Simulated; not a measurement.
# VH2: trial inputs, part 2 of 2

The task: vary one input for VH2 at random, run each variation, and where one fails, undo its changes one group at a time.

DFT PBE, scalar-relativistic, plane waves, PAW for the reference; the trials change it, as their inputs show. Earlier steps stand in the parts before.

These settings were drawn at random to show what each does; none of the numbers is a converged property of the crystal.

The input of step 2, to which the differences refer:

```yaml
crystal:
  lattice:
    - [0.0, 2.1355, 2.1355]
    - [2.1355, 0.0, 2.1355]
    - [2.1355, 2.1355, 0.0]
  atoms:
    - { symbol: V, position: [0.0, 0.0, 0.0], spin: 2.0 }
    - { symbol: H, position: [0.25, 0.25, 0.25] }
    - { symbol: H, position: [0.75, 0.75, 0.75] }
basis:
  ecutwfc: 420
kpoints:
  mp_grid: { grid: [6, 6, 6] }
hamiltonian:
  xc: pbe
scf:
  occupations: { method: gaussian, width: 0.1 }
  lower_state_search: "off"
output:
  forces: true
  stress: true
  eigenvalues: true
  populations: true
magnetization:
  spin_polarized: true
```

**6. Trial 4**

File input.yaml:

```yaml
crystal:
  lattice:
    - [0.0, 2.1355, 2.1355]
    - [2.1355, 0.0, 2.1355]
    - [2.1355, 2.1355, 0.0]
  atoms:
    - { symbol: V, position: [0.0, 0.0, 0.0] }
    - { symbol: H, position: [0.25, 0.25, 0.25] }
    - { symbol: h, position: [0.75, 0.75, 0.75] }
basis:
  ecutwfc: 420
kpoints:
  mp_grid: { grid: [6, 6, 6] }
hamiltonian:
  xc: pbe
scf:
  occupations: { method: gaussian, width: 0.1 }
  max_iter: 88
output:
  forces: true
  stress: true
  eigenvalues: true
magnetization:
  spin_polarized: true
  initial_magnetization: 5.0
```

Run with:

```sh
dft run input.yaml --threads 1 --pin off --max-ram 1331MiB --backend cpu --events-out ev --progress --plain --runs-dir out
```

Standard output:

```text
Error: YAML parse error: error: line 9 column 17: `h` is not an element symbol (H … Og, case-exact)
  --> <input>:9:17
   |
 7 |     - { symbol: V, position: [0.0, 0.0, 0.0] }
 8 |     - { symbol: H, position: [0.25, 0.25, 0.25] }
 9 |     - { symbol: h, position: [0.75, 0.75, 0.75] }
   |                 ^ `h` is not an element symbol (H … Og, case-exact)
10 | basis:
11 |   ecutwfc: 420
   |
```

Wall time 0.04 s (1 thread, shared host); peak memory 0.05 GiB.

The program refuses the input.

**7. Trial 4, with the structure set back**

input.yaml: that of step 6 with these lines changed.

```diff
@@ -8,3 +8,3 @@
     - { symbol: H, position: [0.25, 0.25, 0.25] }
-    - { symbol: h, position: [0.75, 0.75, 0.75] }
+    - { symbol: H, position: [0.75, 0.75, 0.75] }
 basis:
```

Run with:

```sh
dft run input.yaml --threads 1 --pin off --max-ram 1331MiB --backend cpu --events-out ev --progress --plain --runs-dir out
```

Standard output, cut to the lines that bear on the results:

```text
Warning: where an SCF of this run starts from atoms to list the orders of its open shells, H (sites 1, 2, from 0) starts with 1.00 μB on its 1s shell, in the place of the 1.67 μB that the deck gives it: its open shells can hold no more by Hund's first rule. To start from spheres of the [...]
Warning: RAYON_NUM_THREADS=1 ignored (pool sized by the plan → 1); use --threads N
[...]
Pseudopotentials: kind: paw
Pseudopotential: V, paw, valence charge 13, recommended cutoff 420 eV (normal), V.paw
Pseudopotential: H, paw, valence charge 1, recommended cutoff 420 eV (normal), H.paw
Functional definition: PBE
[...]
Crystal: 3 atoms, lattice volume = 19.477 Å³
Basis set: ecut = 420 eV, 339 PW (Γ), exchange–correlation on 48×48×48 points (8 copies of the dense FFT grid, shifted against one another)
Bands: 14, of which v1, the nominal top of the filled ones, is band 8 counted from 1 (7 counted from 0)
Symmetry: 48 space group operations
Space group: Fm-3m (ITA 225), of the structure as read, at distance tolerance 2.7e-5 Å
Magnetic group: BNS 225.116 (UNI 1618), of the structure as read, at distance tolerance 2.7e-5 Å
k-points: 16 of 216
[...]
WARN: the starting moments were not kept: the SCF closed with an absolute magnetisation of 1.0e-7 μB, where they sum to 5 μB in size (3 sites). That is at most 0.1 of that sum. Measured as dr2_m measures the in/out step, that magnetisation stands 5.9e-15 eV from none, at or under the [...]
SCF converged after 13 iterations
Magnetization: 0.0000 μB (7.5000 up, 7.5000 down)
Absolute magnetization: 0.0000 μB (∫|ρ↑−ρ↓|, with the PAW one-centre terms)
Spin contamination: 0.0000 ħ² per cell (⟨S²⟩ above its minimum at these occupations)
Per-site moments (μB) at R_I (Å): [(5.990968133858459e-8, 0.7628763655349383), (-2.7370736221277488e-9, 0.7628763655349383), (-2.7370735655955283e-9, 0.7628763655349383)]
Free energy (F): -2944.790203 eV
[...]
E sigma→0 (E₀):  -2944.788359 eV
Entropy (-TS):   -0.003689 eV (-1.230 meV/atom)
Fermi energy:    12.898750 eV
[...]
--- Forces (eV/Å), atoms counted from 1 ---
  atom   1  V     -0.00000000     0.00000000    -0.00000000
  atom   2  H      0.00000000    -0.00000000    -0.00000000
  atom   3  H      0.00000000    -0.00000000     0.00000000
[...]
--- Stress (GPa, compression-positive) ---
       -7.207041      -0.000000      -0.000000
        0.000000      -7.207041       0.000000
        0.000000      -0.000000      -7.207041
  P = ⅓ Tr σ = -7.2070 GPa (-72.070 kbar)
--- Band table (eV; the first three rows and the last of 32) ---
  k-point 0 ↑: bands = ["-51.5201", "-25.2179", "-25.2179", "-25.2179", "1.7200", "12.1130", "12.1130", "12.1130", "13.7701", "13.7701", "14.1019", "28.6463", "30.1661", "30.1661"]
[...]
```

Wall time 4.3 s (1 thread of an x86-64 CPU, shared host); peak memory 0.3 GiB.

The run converges in 13 SCF iterations on 16 irreducible k-points: the reference's energy to 0.01 meV per atom, pressure -7.21 GPa, no gap on the mesh, cell moment 0.00 μB. It warns that the starting moments were lost.

**8. Trial 5**

File input.yaml:

```yaml
crystal:
  lattice:
    - [0.0, 2.1355, 2.1355]
    - [2.1355, 0.0, 2.1355]
    - [2.1355, 2.1355, 0.0]
  atoms:
    - { symbol: V, position: [0.563, 0.645, 0.876] }
    - { symbol: H, position: [0.813, 0.895, 1.126] }
    - { symbol: H, position: [1.313, 1.395, 1.626] }
basis:
  ecutwfc: 0
kpoints:
  mp_grid: { kspacing: 0.57 }
hamiltonian:
  xc: pbesol
  dispersion: d4
scf:
  occupations: { method: fermi_dirac, width: "3000 K" }
  eigensolver: { kind: davidson, full_accuracy: true }
  max_iter: 85
output:
  forces: true
  stress: true
  eigenvalues: true
```

Run with:

```sh
dft run input.yaml --threads 1 --pin off --max-ram 1331MiB --backend cpu --events-out ev --progress --plain --runs-dir out
```

Standard output:

```text
Error: invalid value for `basis.ecutwfc`: must be finite and > 0; got 0 eV
```

It took 0.26 s on 1 thread, shared host; peak memory 0.09 GiB.

The program refuses the input.

**9. Trial 5, with the wavefunction cutoff set back**

input.yaml: that of step 8 with these lines changed.

```diff
@@ -10,3 +10,3 @@
 basis:
-  ecutwfc: 0
+  ecutwfc: 420
 kpoints:
```

Run with:

```sh
dft run input.yaml --threads 1 --pin off --max-ram 1331MiB --backend cpu --events-out ev --progress --plain --runs-dir out
```

Standard output, cut to the lines that bear on the results:

```text
[...]
SCF converged after 6 iterations
Free energy (F): -2917.900310 eV
[...]
E sigma→0 (E₀):  -2917.710304 eV
Entropy (-TS):   -0.380013 eV (-126.671 meV/atom)
Fermi energy:    12.870381 eV
[...]
--- Forces (eV/Å), atoms counted from 1 ---
  atom   1  V      0.00000000    -0.00000000    -0.00000000
  atom   2  H      0.00000000     0.00000000    -0.00000000
  atom   3  H     -0.00000000     0.00000000    -0.00000000
[...]
--- Stress (GPa, compression-positive) ---
      -12.916771       0.000000      -0.000000
        0.000000     -12.916771       0.000000
       -0.000000       0.000000     -12.916771
  P = ⅓ Tr σ = -12.9168 GPa (-129.168 kbar)
--- Band table (eV; the first three rows and the last of 10) ---
  k-point 0: bands = ["-51.3324", "-25.1419", "-25.1419", "-25.1419", "1.6206", "12.0005", "12.0005", "12.0005", "13.6958", "13.6958", "14.1675", "28.6331"]
[...]
```

Wall time 4.7 s (1 thread of an x86-64 CPU, shared host); peak memory 0.27 GiB.

The run converges in 6 SCF iterations on 10 irreducible k-points: pressure -12.92 GPa, no gap on the mesh.

**10. Trial 6**

File input.yaml:

```yaml
crystal:
  lattice:
    - [0.0, 2.1355, 2.1355]
    - [2.1355, 0.0, 2.1355]
    - [2.1355, 2.1355, 0.0]
  atoms:
    - { symbol: V, position: [0.0, 0.0, 0.0] }
    - { symbol: H, position: [0.25, 0.25, 0.25] }
    - { symbol: H, position: [0.75, 0.75, 0.75] }
basis:
  ecutwfc: 40
kpoints:
  mp_grid: { grid: [6, 6, 6] }
hamiltonian:
  xc: rpbe
scf:
  occupations: { method: tetrahedron_uncorrected }
  mixing: { preconditioner: ldos }
  max_iter: 20
output:
  forces: true
  stress: true
  eigenvalues: true
```

Run with:

```sh
dft run input.yaml --threads 1 --pin off --max-ram 1331MiB --backend cpu --events-out ev --progress --plain --runs-dir out
```

Standard output:

```text
Error: inconsistent input (scf.mixing.preconditioner, scf.occupations.method): ldos needs the smeared local DOS at the Fermi level to build its model. With no smearing kernel (method: fixed, a smearing width below the step floor, tetrahedron integration, or explicit occupations) the LDOS field is never tabulated. Use a smearing scheme with a finite width, or preconditioner: auto
```

Run time: 0.04 s. Hardware: 1 thread, shared host; peak memory 0.05 GiB.

The program refuses the input.

**11. Trial 6, with the mixing set back**

input.yaml: that of step 10 with these lines changed.

```diff
@@ -17,3 +17,2 @@
   occupations: { method: tetrahedron_uncorrected }
-  mixing: { preconditioner: ldos }
   max_iter: 20
```

Run with:

```sh
dft run input.yaml --threads 1 --pin off --max-ram 1331MiB --backend cpu --events-out ev --progress --plain --runs-dir out
```

Standard output:

```text
Error: inconsistent input (basis.ecutwfc, kpoints): the smallest per-k basis holds n_pw = 6 plane waves (k-point 12, counted from 0 among those solved) but the deck needs at least 9 band(s) per channel, and no run solves more bands than the smallest per-k basis has plane waves; raise basis.ecutwfc until the smallest per-k basis, which caps the automatic band count, holds at least 9 plane waves
```

It took 0.43 s on 1 thread, shared host; peak memory 0.09 GiB.

The program refuses the input.

**12. Trial 6, with the wavefunction cutoff set back**

input.yaml: that of step 11 with these lines changed.

```diff
@@ -10,3 +10,3 @@
 basis:
-  ecutwfc: 40
+  ecutwfc: 420
 kpoints:
```

Run with:

```sh
dft run input.yaml --threads 1 --pin off --max-ram 1331MiB --backend cpu --events-out ev --progress --plain --runs-dir out
```

Standard output, cut to the lines that bear on the results:

```text
Warning: RAYON_NUM_THREADS=1 ignored (pool sized by the plan → 1); use --threads N
[...]
Pseudopotentials: kind: paw
Pseudopotential: V, paw, valence charge 13, recommended cutoff 420 eV (normal), V.paw
Pseudopotential: H, paw, valence charge 1, recommended cutoff 420 eV (normal), H.paw
Functional definition: RPBE
[...]
Crystal: 3 atoms, lattice volume = 19.477 Å³
Basis set: ecut = 420 eV, 339 PW (Γ), exchange–correlation on 48×48×48 points (8 copies of the dense FFT grid, shifted against one another)
Bands: 12, of which v1, the nominal top of the filled ones, is band 8 counted from 1 (7 counted from 0)
Symmetry: 48 space group operations
Space group: Fm-3m (ITA 225), of the structure as read, at distance tolerance 2.7e-5 Å
k-points: 16 of 216
[...]
SCF iter   1: F=—  HF=-2949.186249 eV  |F-HF|=—  |Δ(HF+E_count)|=         —  Δρ=2.49e-3  dr2=5.86e-4  ethr=1.77e-3  ⟨swp⟩=3.4  Hψ=879  notcnv=0
[...]
SCF iter   6: F=-2949.187433 eV  HF=-2949.187433 eV  |F-HF|=6.87e-11  |Δ(HF+E_count)|=   1.08e-7  Δρ=1.73e-6  dr2=3.50e-10  ethr=5.97e-10  ⟨swp⟩=2.1  Hψ=740  notcnv=0
[...]
SCF converged after 6 iterations
Free energy (F): -2949.187433 eV
[...]
E sigma→0 (E₀):  -2949.187433 eV
Entropy (-TS):   -0.000374 eV (-0.125 meV/atom)
Fermi energy:    13.157662 eV
[...]
--- Forces (eV/Å), atoms counted from 1 ---
  atom   1  V     -0.00000000     0.00000000     0.00000000
  atom   2  H     -0.00000000     0.00000000    -0.00000000
  atom   3  H      0.00000000     0.00000000     0.00000000
[...]
--- Stress (GPa, compression-positive) ---
       -3.176490      -0.000000       0.000000
        0.000000      -3.176490       0.000000
       -0.000000       0.000000      -3.176490
  P = ⅓ Tr σ = -3.1765 GPa (-31.765 kbar)
--- Band table (eV; the first three rows and the last of 16) ---
  k-point 0: bands = ["-51.5651", "-25.1926", "-25.1926", "-25.1926", "1.7906", "12.2263", "12.2263", "12.2263", "13.8762", "13.8762", "14.1123", "28.6662"]
[...]
```

Wall time 2.9 s (1 thread of an x86-64 CPU, shared host); peak memory 0.27 GiB.

The run converges in 6 SCF iterations on 16 irreducible k-points: pressure -3.18 GPa, no gap on the mesh.

**13. Results**

The summary covers parts 1 to 2.

| trial | keys drawn | first outcome | set back | last run, energy against the reference (per atom) | its CPU time |
| --- | --- | --- | --- | --- | --- |
| 1 | the wavefunction cutoff, the mixing | converged | none | 354 meV | 0.96 s |
| 2 | the k-points, the density cutoff | converged | none | -0.25 meV | 1.2 s |
| 3 | the structure, the wavefunction cutoff, the k-points | converged | none | 152 meV | 1.8 s |
| 4 | the structure, the spin settings | refused | the structure | 0.00 meV | 3.3 s |
| 5 | the structure, the dispersion correction, the wavefunction cutoff, the k-points, the occupations, the solver, the functional | refused | the wavefunction cutoff | n/a | 3.5 s |
| 6 | the wavefunction cutoff, the SCF limits, the k-points, the mixing, the occupations, the functional | refused | the mixing, the wavefunction cutoff | n/a | 1.4 s |

Of the 6 drawn inputs in this table 3 converged at once. Energies (at zero smearing) are compared only where functional, U, dispersion, potentials, charge, fields and number of atoms are the reference's. These settings were drawn at random to show what each does; none of the numbers is a converged property of the crystal.
